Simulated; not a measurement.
# 64-atom supercell of rocksalt MgO

Wanted: energy, pressure and frontier levels of the defect-free cell (PBEsol, HSE06 and r²SCAN).

Program: an electronic-structure code, PAW, plane waves. These are calculated values, not measurements.

### 1 The starting cell

64 atoms (32 O, 32 Mg); a = 8.429 Å, b = 8.429 Å, c = 8.429 Å, α = 90.00°, β = 90.00°, γ = 90.00°.

Plan of the steps: (2) PBEsol cell relaxation at the single k point (¼, ¼, ¼), on 7 threads of Arm Neoverse-V2; (3) HSE06 single point at the Γ point alone, on 7 threads of Arm Neoverse-V2; (4) r²SCAN single point at the Γ point alone, on 7 threads of Arm Neoverse-V2.

### 2 Relaxing cell and atoms with PBEsol

in.yaml reads:

```yaml
crystal:
  lattice:
    - [8.428808, 0.000000, 0.000000]
    - [0.000000, 8.428808, 0.000000]
    - [0.000000, 0.000000, 8.428808]
  atoms:
    - { symbol: O, position: [0.250000, 0.000000, 0.000000] }
    - { symbol: O, position: [0.250000, 0.000000, 0.500000] }
    - { symbol: O, position: [0.250000, 0.500000, 0.000000] }
    - { symbol: O, position: [0.250000, 0.500000, 0.500000] }
    - { symbol: O, position: [0.750000, 0.000000, 0.000000] }
    - { symbol: O, position: [0.750000, 0.000000, 0.500000] }
    - { symbol: O, position: [0.750000, 0.500000, 0.000000] }
    - { symbol: O, position: [0.750000, 0.500000, 0.500000] }
    - { symbol: O, position: [0.000000, 0.250000, 0.000000] }
    - { symbol: O, position: [0.000000, 0.250000, 0.500000] }
    - { symbol: O, position: [0.000000, 0.750000, 0.000000] }
    - { symbol: O, position: [0.000000, 0.750000, 0.500000] }
    - { symbol: O, position: [0.500000, 0.250000, 0.000000] }
    - { symbol: O, position: [0.500000, 0.250000, 0.500000] }
    - { symbol: O, position: [0.500000, 0.750000, 0.000000] }
    - { symbol: O, position: [0.500000, 0.750000, 0.500000] }
    - { symbol: O, position: [0.000000, 0.000000, 0.250000] }
    - { symbol: O, position: [0.000000, 0.000000, 0.750000] }
    - { symbol: O, position: [0.000000, 0.500000, 0.250000] }
    - { symbol: O, position: [0.000000, 0.500000, 0.750000] }
    - { symbol: O, position: [0.500000, 0.000000, 0.250000] }
    - { symbol: O, position: [0.500000, 0.000000, 0.750000] }
    - { symbol: O, position: [0.500000, 0.500000, 0.250000] }
    - { symbol: O, position: [0.500000, 0.500000, 0.750000] }
    - { symbol: O, position: [0.250000, 0.250000, 0.250000] }
    - { symbol: O, position: [0.250000, 0.250000, 0.750000] }
    - { symbol: O, position: [0.250000, 0.750000, 0.250000] }
    - { symbol: O, position: [0.250000, 0.750000, 0.750000] }
    - { symbol: O, position: [0.750000, 0.250000, 0.250000] }
    - { symbol: O, position: [0.750000, 0.250000, 0.750000] }
    - { symbol: O, position: [0.750000, 0.750000, 0.250000] }
    - { symbol: O, position: [0.750000, 0.750000, 0.750000] }
    - { symbol: Mg, position: [0.000000, 0.000000, 0.000000] }
    - { symbol: Mg, position: [0.000000, 0.000000, 0.500000] }
    - { symbol: Mg, position: [0.000000, 0.500000, 0.000000] }
    - { symbol: Mg, position: [0.000000, 0.500000, 0.500000] }
    - { symbol: Mg, position: [0.500000, 0.000000, 0.000000] }
    - { symbol: Mg, position: [0.500000, 0.000000, 0.500000] }
    - { symbol: Mg, position: [0.500000, 0.500000, 0.000000] }
    - { symbol: Mg, position: [0.500000, 0.500000, 0.500000] }
    - { symbol: Mg, position: [0.250000, 0.250000, 0.000000] }
    - { symbol: Mg, position: [0.250000, 0.250000, 0.500000] }
    - { symbol: Mg, position: [0.250000, 0.750000, 0.000000] }
    - { symbol: Mg, position: [0.250000, 0.750000, 0.500000] }
    - { symbol: Mg, position: [0.750000, 0.250000, 0.000000] }
    - { symbol: Mg, position: [0.750000, 0.250000, 0.500000] }
    - { symbol: Mg, position: [0.750000, 0.750000, 0.000000] }
    - { symbol: Mg, position: [0.750000, 0.750000, 0.500000] }
    - { symbol: Mg, position: [0.250000, 0.000000, 0.250000] }
    - { symbol: Mg, position: [0.250000, 0.000000, 0.750000] }
    - { symbol: Mg, position: [0.250000, 0.500000, 0.250000] }
    - { symbol: Mg, position: [0.250000, 0.500000, 0.750000] }
    - { symbol: Mg, position: [0.750000, 0.000000, 0.250000] }
    - { symbol: Mg, position: [0.750000, 0.000000, 0.750000] }
    - { symbol: Mg, position: [0.750000, 0.500000, 0.250000] }
    - { symbol: Mg, position: [0.750000, 0.500000, 0.750000] }
    - { symbol: Mg, position: [0.000000, 0.250000, 0.250000] }
    - { symbol: Mg, position: [0.000000, 0.250000, 0.750000] }
    - { symbol: Mg, position: [0.000000, 0.750000, 0.250000] }
    - { symbol: Mg, position: [0.000000, 0.750000, 0.750000] }
    - { symbol: Mg, position: [0.500000, 0.250000, 0.250000] }
    - { symbol: Mg, position: [0.500000, 0.250000, 0.750000] }
    - { symbol: Mg, position: [0.500000, 0.750000, 0.250000] }
    - { symbol: Mg, position: [0.500000, 0.750000, 0.750000] }
  symmetry: { detect: false }
kpoints:
  mp_grid: { grid: [1, 1, 1], shift: [0.25, 0.25, 0.25] }
hamiltonian:
  xc: pbesol
scf:
  occupations: { method: fermi_dirac, width: 0.01 }
relax:
  f_tol: 0.03
  max_steps: 80
  escape_saddle: false
  adjacent_minimum: "off"
  cell: { fix: [shape] }
output:
  forces: true
  eigenvalues: true
  populations: true
```

The runs that follow: HSE06 single point; Single point with r²SCAN.

Q: Predict the outcome of this session. Wanted: for each run, top filled to lowest empty; energy; pressure.

**Answer**, as computed:

| level | time | k points | top filled to lowest empty (eV) | energy (eV/atom) | pressure (GPa) |
| --- | --- | --- | --- | --- | --- |
| PBEsol, relaxation | 16 s (7 CPU threads) | (¼, ¼, ¼) | 5.64 | -1237.9357 | -0.04 |
| HSE06 | 2.7 min (7 CPU threads) | Γ | 6.48 | -1247.1665 | - |
| r²SCAN | 12 s (7 CPU threads) | Γ | 5.60 | -1249.1595 | - |

| quantity | value |
| --- | --- |
| relaxation | 2 recorded steps, 0.00 eV gained |
| largest shift | 0.00 Å |
| relaxed cell | a = 8.429 Å, b = 8.429 Å, c = 8.429 Å, α = 90.00°, β = 90.00°, γ = 90.00° |

**Reading.** The atoms kept their fractional positions, and energy and volume hardly changed. At the same k points, r²SCAN gives a spacing 0.88 eV smaller than the 6.48 eV of HSE06. The relaxation ran on other k points, so part of any difference from the later rows can come from the mesh. Against the measured gap of O32Mg32, 7.83 eV (quoted in “Electronic structure of alkaline earth and post-transition metal oxides”, 2009, arxiv:0908.1581), the HSE06 6.48 eV is off by -17.2 %. Other levels miss it by -28 % (r²SCAN). The calculated gaps hold no lattice vibrations or excitons. The HSE06 single point took about 14 times as long as the r²SCAN one on the same kind of device. With one k point the spacing samples only the states that fold onto it, so it can exceed the gap over the zone.

**Sources of the measured values.**

“Electronic structure of alkaline earth and post-transition metal oxides”, 2009, arxiv:0908.1581 quotes, for a bulk crystal of O32Mg32: band gap 7.83 eV.
